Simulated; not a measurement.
# SnSe: a strain scan, part 2 of 2

Aim: for SnSe, see how energy and stress answer to the strain pattern (1, 0, 0, 0, 0, 0).

DFT LDA, scalar-relativistic, plane waves, PAW.

### Step 8. ε = 0.0150

Input file input.yaml:

```yaml
crystal:
  lattice:
    - [0.0, 3.01, 3.01]
    - [3.05515, 0.0, 3.01]
    - [3.05515, 3.01, 0.0]
  atoms:
    - { symbol: Sn, position: [0.0, 0.0, 0.0] }
    - { symbol: Se, position: [0.5, 0.5, 0.5] }
basis:
  ecutwfc: 350.0
kpoints:
  mp_grid: { grid: [8, 8, 8] }
hamiltonian:
  xc: lda
scf:
  occupations: { method: gaussian, width: 0.05 }
output:
  forces: true
  stress: true
  eigenvalues: true
```

Run with:

```
dft run input.yaml --threads 1 --pin off --max-ram 2560MiB --backend cpu --events-out ev --progress --plain --runs-dir out
```

Log (excerpt; [...] marks lines left out):

```text
Warning: basis.ecutwfc = 350 eV is below the records' recommended 420 eV, and the density's cutoff is lower with it unless basis.ecutrho_ratio is high enough to keep the records' density cutoff: compare with a run at a higher cutoff
Warning: RAYON_NUM_THREADS=1 ignored (pool sized by the plan → 1); use --threads N
[...]
Pseudopotentials: kind: paw
Pseudopotential: Sn, paw, valence charge 14, recommended cutoff 420 eV (normal), Sn.paw
Pseudopotential: Se, paw, valence charge 16, recommended cutoff 420 eV (normal), Se.paw
Functional definition: SPW92
[...]
Crystal: 2 atoms, lattice volume = 55.360 Å³
Basis set: ecut = 350 eV, 869 PW (Γ)
Bands: 19, of which v1, the nominal top of the filled ones, is band 15 counted from 1 (14 counted from 0)
Symmetry: 16 space group operations
Space group: I4/mmm (ITA 139), of the structure as read, at distance tolerance 3.8e-5 Å
k-points: 59 of 512
[...]
SCF iter   1: F=—  HF=-11263.602458 eV  |F-HF|=—  |Δ(HF+E_count)|=         —  Δρ=4.94e-3  dr2=7.65e-3  ethr=1.77e-3  ⟨swp⟩=6.1  Hψ=5328  notcnv=0
[...]
SCF iter   6: F=-11263.597390 eV  HF=-11263.597390 eV  |F-HF|=6.95e-8  |Δ(HF+E_count)|=   4.75e-7  Δρ=1.18e-5  dr2=7.07e-8  ethr=3.33e-10  ⟨swp⟩=5.7  Hψ=5263  notcnv=0
[...]
SCF converged after 6 iterations
Free energy (F): -11263.597390 eV
[...]
E sigma→0 (E₀):  -11263.597390 eV
Fermi energy:    8.712018 eV
[...]
--- Forces (eV/Å), atoms counted from 1 ---
  atom   1  Sn     0.00000000    -0.00000000     0.00000000
  atom   2  Se     0.00000000     0.00000000     0.00000000
[...]
--- Stress (GPa, compression-positive) ---
       -4.946481       0.000000       0.000000
        0.000000      -3.486718      -0.000000
        0.000000       0.000000      -3.486718
  P = ⅓ Tr σ = -3.9733 GPa (-39.733 kbar)
--- Band table (eV; the first three rows and the last of 59) ---
  k-point 0: bands = ["-39.2665", "-39.2649", "-39.2646", "-39.2636", "-39.2636", "-12.9610", "-12.9578", "-12.9578", "-12.9550", "-12.9540", "-5.2693", "3.2511", "6.3616", "6.3616", "6.5033", "12.4639", "12.8050", "12.8050", "14.3575"]
[...]
```

Run time: 2.5 s. Hardware: 1 thread of AMD EPYC 7R13 (Zen 3), shared host; peak memory 0.39 GiB.

### Step 9. Point ε = 0.0600

Edit input.yaml of step 8 so:

```diff
@@ -3,4 +3,4 @@
     - [0.0, 3.01, 3.01]
-    - [3.05515, 0.0, 3.01]
-    - [3.05515, 3.01, 0.0]
+    - [3.1906, 0.0, 3.01]
+    - [3.1906, 3.01, 0.0]
   atoms:
```

Run with:

```
dft run input.yaml --threads 1 --pin off --max-ram 2560MiB --backend cpu --events-out ev --progress --plain --runs-dir out
```

Log (excerpt; [...] marks lines left out):

```text
Warning: basis.ecutwfc = 350 eV is below the records' recommended 420 eV, and the density's cutoff is lower with it unless basis.ecutrho_ratio is high enough to keep the records' density cutoff: compare with a run at a higher cutoff
Warning: RAYON_NUM_THREADS=1 ignored (pool sized by the plan → 1); use --threads N
[...]
[... 4 set-up lines as earlier in the session ...]
[...]
Crystal: 2 atoms, lattice volume = 57.814 Å³
Basis set: ecut = 350 eV, 901 PW (Γ)
Bands: 19, of which v1, the nominal top of the filled ones, is band 15 counted from 1 (14 counted from 0)
[... 1 set-up line as earlier in the session ...]
Space group: I4/mmm (ITA 139), of the structure as read, at distance tolerance 3.9e-5 Å
k-points: 59 of 512
[...]
SCF iter   1: F=—  HF=-11263.500284 eV  |F-HF|=—  |Δ(HF+E_count)|=         —  Δρ=4.81e-3  dr2=7.64e-3  ethr=1.77e-3  ⟨swp⟩=6.0  Hψ=5370  notcnv=0
[...]
SCF iter   6: F=-11263.495192 eV  HF=-11263.495192 eV  |F-HF|=1.21e-7  |Δ(HF+E_count)|=   7.24e-7  Δρ=1.31e-5  dr2=9.86e-8  ethr=3.33e-10  ⟨swp⟩=5.9  Hψ=5342  notcnv=0
[...]
SCF converged after 6 iterations
Free energy (F): -11263.495192 eV
[...]
E sigma→0 (E₀):  -11263.495192 eV
Fermi energy:    8.064776 eV
[...]
--- Forces (eV/Å), atoms counted from 1 ---
  atom   1  Sn     0.00000000     0.00000000    -0.00000000
  atom   2  Se     0.00000000     0.00000000     0.00000000
[...]
--- Stress (GPa, compression-positive) ---
       -8.017536       0.000000       0.000000
        0.000000      -3.885560      -0.000000
        0.000000      -0.000000      -3.885560
  P = ⅓ Tr σ = -5.2629 GPa (-52.629 kbar)
--- Band table (eV; the first three rows and the last of 59) ---
  k-point 0: bands = ["-39.7707", "-39.7688", "-39.7649", "-39.7649", "-39.7649", "-13.5899", "-13.5810", "-13.5810", "-13.5638", "-13.5625", "-5.6143", "2.5379", "5.7411", "5.7411", "6.2506", "11.1412", "12.3606", "12.3607", "13.6040"]
[...]
```

Wall time 2.6 s (1 thread of AMD EPYC 7R13 (Zen 3), shared host); peak memory 0.4 GiB.

### Step 10. ε = -0.0450

Edit input.yaml of step 9 so:

```diff
@@ -3,4 +3,4 @@
     - [0.0, 3.01, 3.01]
-    - [3.1906, 0.0, 3.01]
-    - [3.1906, 3.01, 0.0]
+    - [2.87455, 0.0, 3.01]
+    - [2.87455, 3.01, 0.0]
   atoms:
```

Run with:

```
dft run input.yaml --threads 1 --pin off --max-ram 2560MiB --backend cpu --events-out ev --progress --plain --runs-dir out
```

Log (excerpt; [...] marks lines left out):

```text
[...]
SCF converged after 6 iterations
Free energy (F): -11263.620428 eV
[...]
E sigma→0 (E₀):  -11263.620428 eV
Fermi energy:    9.662977 eV
[...]
--- Forces (eV/Å), atoms counted from 1 ---
  atom   1  Sn     0.00000000    -0.00000000     0.00000000
  atom   2  Se     0.00000000     0.00000000     0.00000000
[...]
--- Stress (GPa, compression-positive) ---
        3.771276       0.000000       0.000000
        0.000000      -2.922790       0.000000
        0.000000       0.000000      -2.922790
  P = ⅓ Tr σ = -0.6914 GPa (-6.914 kbar)
--- Band table (eV; the first three rows and the last of 59) ---
  k-point 0: bands = ["-38.5213", "-38.5172", "-38.5172", "-38.5154", "-38.5136", "-12.0640", "-12.0583", "-12.0527", "-12.0504", "-12.0504", "-4.8002", "4.3604", "6.8051", "7.2855", "7.2855", "13.4444", "13.4444", "14.6287", "15.1602"]
[...]
```

Wall time 2.2 s (1 thread of AMD EPYC 7R13 (Zen 3), shared host); peak memory 0.39 GiB.

### Step 11. At ε = 0.0300

Edit input.yaml of step 10 so:

```diff
@@ -3,4 +3,4 @@
     - [0.0, 3.01, 3.01]
-    - [2.87455, 0.0, 3.01]
-    - [2.87455, 3.01, 0.0]
+    - [3.1003, 0.0, 3.01]
+    - [3.1003, 3.01, 0.0]
   atoms:
```

Run with:

```
dft run input.yaml --threads 1 --pin off --max-ram 2560MiB --backend cpu --events-out ev --progress --plain --runs-dir out
```

Log (excerpt; [...] marks lines left out):

```text
Warning: basis.ecutwfc = 350 eV is below the records' recommended 420 eV, and the density's cutoff is lower with it unless basis.ecutrho_ratio is high enough to keep the records' density cutoff: compare with a run at a higher cutoff
Warning: RAYON_NUM_THREADS=1 ignored (pool sized by the plan → 1); use --threads N
[...]
[... 4 set-up lines as earlier in the session ...]
[...]
Crystal: 2 atoms, lattice volume = 56.178 Å³
Basis set: ecut = 350 eV, 869 PW (Γ)
Bands: 19, of which v1, the nominal top of the filled ones, is band 15 counted from 1 (14 counted from 0)
[... 2 set-up lines as earlier in the session ...]
k-points: 59 of 512
[...]
SCF iter   1: F=—  HF=-11263.573794 eV  |F-HF|=—  |Δ(HF+E_count)|=         —  Δρ=4.89e-3  dr2=7.65e-3  ethr=1.77e-3  ⟨swp⟩=6.1  Hψ=5337  notcnv=0
[...]
SCF iter   6: F=-11263.568734 eV  HF=-11263.568735 eV  |F-HF|=8.12e-8  |Δ(HF+E_count)|=   5.22e-7  Δρ=1.20e-5  dr2=7.88e-8  ethr=3.33e-10  ⟨swp⟩=5.7  Hψ=5281  notcnv=0
[...]
SCF converged after 6 iterations
Free energy (F): -11263.568734 eV
[...]
E sigma→0 (E₀):  -11263.568734 eV
Fermi energy:    8.487201 eV
[...]
--- Forces (eV/Å), atoms counted from 1 ---
  atom   1  Sn     0.00000000    -0.00000000     0.00000000
  atom   2  Se     0.00000000    -0.00000000    -0.00000000
[...]
--- Stress (GPa, compression-positive) ---
       -6.228668       0.000000       0.000000
        0.000000      -3.620618       0.000000
        0.000000       0.000000      -3.620618
  P = ⅓ Tr σ = -4.4900 GPa (-44.900 kbar)
--- Band table (eV; the first three rows and the last of 59) ---
  k-point 0: bands = ["-39.4399", "-39.4380", "-39.4369", "-39.4360", "-39.4360", "-13.1758", "-13.1710", "-13.1710", "-13.1631", "-13.1630", "-5.3851", "3.0032", "6.1482", "6.1482", "6.4222", "11.9967", "12.6540", "12.6540", "14.0974"]
[...]
```

It took 2.8 s on 1 thread of AMD EPYC 7R13 (Zen 3), shared host; peak memory 0.36 GiB.

### Step 12. Point ε = -0.0150

Edit input.yaml of step 11 so:

```diff
@@ -3,4 +3,4 @@
     - [0.0, 3.01, 3.01]
-    - [3.1003, 0.0, 3.01]
-    - [3.1003, 3.01, 0.0]
+    - [2.96485, 0.0, 3.01]
+    - [2.96485, 3.01, 0.0]
   atoms:
```

Run with:

```
dft run input.yaml --threads 1 --pin off --max-ram 2560MiB --backend cpu --events-out ev --progress --plain --runs-dir out
```

Log (excerpt; [...] marks lines left out):

```text
[...]
SCF converged after 6 iterations
Free energy (F): -11263.631009 eV
[...]
E sigma→0 (E₀):  -11263.631009 eV
Fermi energy:    9.191163 eV
[...]
--- Forces (eV/Å), atoms counted from 1 ---
  atom   1  Sn     0.00000000    -0.00000000    -0.00000000
  atom   2  Se     0.00000000     0.00000000    -0.00000000
[...]
--- Stress (GPa, compression-positive) ---
       -1.397515       0.000000      -0.000000
        0.000000      -3.211466      -0.000000
       -0.000000       0.000000      -3.211466
  P = ⅓ Tr σ = -2.6068 GPa (-26.068 kbar)
--- Band table (eV; the first three rows and the last of 59) ---
  k-point 0: bands = ["-38.9042", "-38.9025", "-38.9016", "-38.9016", "-38.9006", "-12.5214", "-12.5183", "-12.5163", "-12.5150", "-12.5150", "-5.0357", "3.7809", "6.6584", "6.8095", "6.8095", "13.1172", "13.1172", "13.4851", "14.7975"]
[...]
```

Run time: 2.3 s. Hardware: 1 thread of AMD EPYC 7R13 (Zen 3), shared host; peak memory 0.39 GiB.

### Step 13. ε = 0.0525

Edit input.yaml of step 12 so:

```diff
@@ -3,4 +3,4 @@
     - [0.0, 3.01, 3.01]
-    - [2.96485, 0.0, 3.01]
-    - [2.96485, 3.01, 0.0]
+    - [3.168025, 0.0, 3.01]
+    - [3.168025, 3.01, 0.0]
   atoms:
```

Run with:

```
dft run input.yaml --threads 1 --pin off --max-ram 2560MiB --backend cpu --events-out ev --progress --plain --runs-dir out
```

Log (excerpt; [...] marks lines left out):

```text
[...]
SCF converged after 6 iterations
Free energy (F): -11263.515209 eV
[...]
E sigma→0 (E₀):  -11263.515209 eV
Fermi energy:    8.167080 eV
[...]
--- Forces (eV/Å), atoms counted from 1 ---
  atom   1  Sn     0.00000000    -0.00000000     0.00000000
  atom   2  Se     0.00000000     0.00000000     0.00000000
[...]
--- Stress (GPa, compression-positive) ---
       -7.655826       0.000000       0.000000
        0.000000      -3.819721       0.000000
        0.000000       0.000000      -3.819721
  P = ⅓ Tr σ = -5.0984 GPa (-50.984 kbar)
--- Band table (eV; the first three rows and the last of 59) ---
  k-point 0: bands = ["-39.6900", "-39.6881", "-39.6849", "-39.6847", "-39.6847", "-13.4883", "-13.4805", "-13.4805", "-13.4657", "-13.4648", "-5.5573", "2.6506", "5.8405", "5.8405", "6.2948", "11.3455", "12.4329", "12.4329", "13.7243"]
[...]
```

Run time: 2.9 s. Hardware: 1 thread of AMD EPYC 7R13 (Zen 3), shared host; peak memory 0.39 GiB.

### Step 14. The scan collected

Collected from the runs (energy zero: the undisturbed cell):

```
      ε  ΔE (meV/atom)  stress on the pattern (GPa)  pressure (GPa)  gap on the mesh (eV)
-0.0600           12.9                        -7.08             0.5                  0.66
-0.0450           -0.8                        -3.77            -0.7                  0.73
-0.0300           -6.8                        -0.96            -1.7                  0.73
-0.0150           -6.1                         1.40            -2.6                  0.68
 0.0000            0.0                         3.35            -3.4                  0.61
 0.0150           10.7                         4.95            -4.0                  0.55
 0.0300           25.0                         6.23            -4.5                  0.51
 0.0450           42.3                         7.24            -4.9                  0.48
 0.0525           51.8                         7.66            -5.1                  0.46
 0.0600           61.8                         8.02            -5.3                  0.45
```

### Step 15. Summary of results

What follows sums up all 2 parts.

| quantity | value |
| --- | --- |
| slope of the stress at ε = 0, over ±0.0150 | 118 GPa |

**Reading.** The settings of these runs were drawn from a wide range and may not be converged. The slope of the stress at zero strain, 118 GPa, estimates C11 with clamped ions in this Cartesian frame; letting the atoms relax could not make it stiffer. The reference stands under -3.4 GPa, so this is no zero-stress constant. The energy drops below the reference, by 6.8 meV/atom at ε = -0.0300; the cell was taken as given and not relaxed at this level. The gap on the mesh stays between 0.45 and 0.73 eV. The settings are coarse, so take the values as rough.
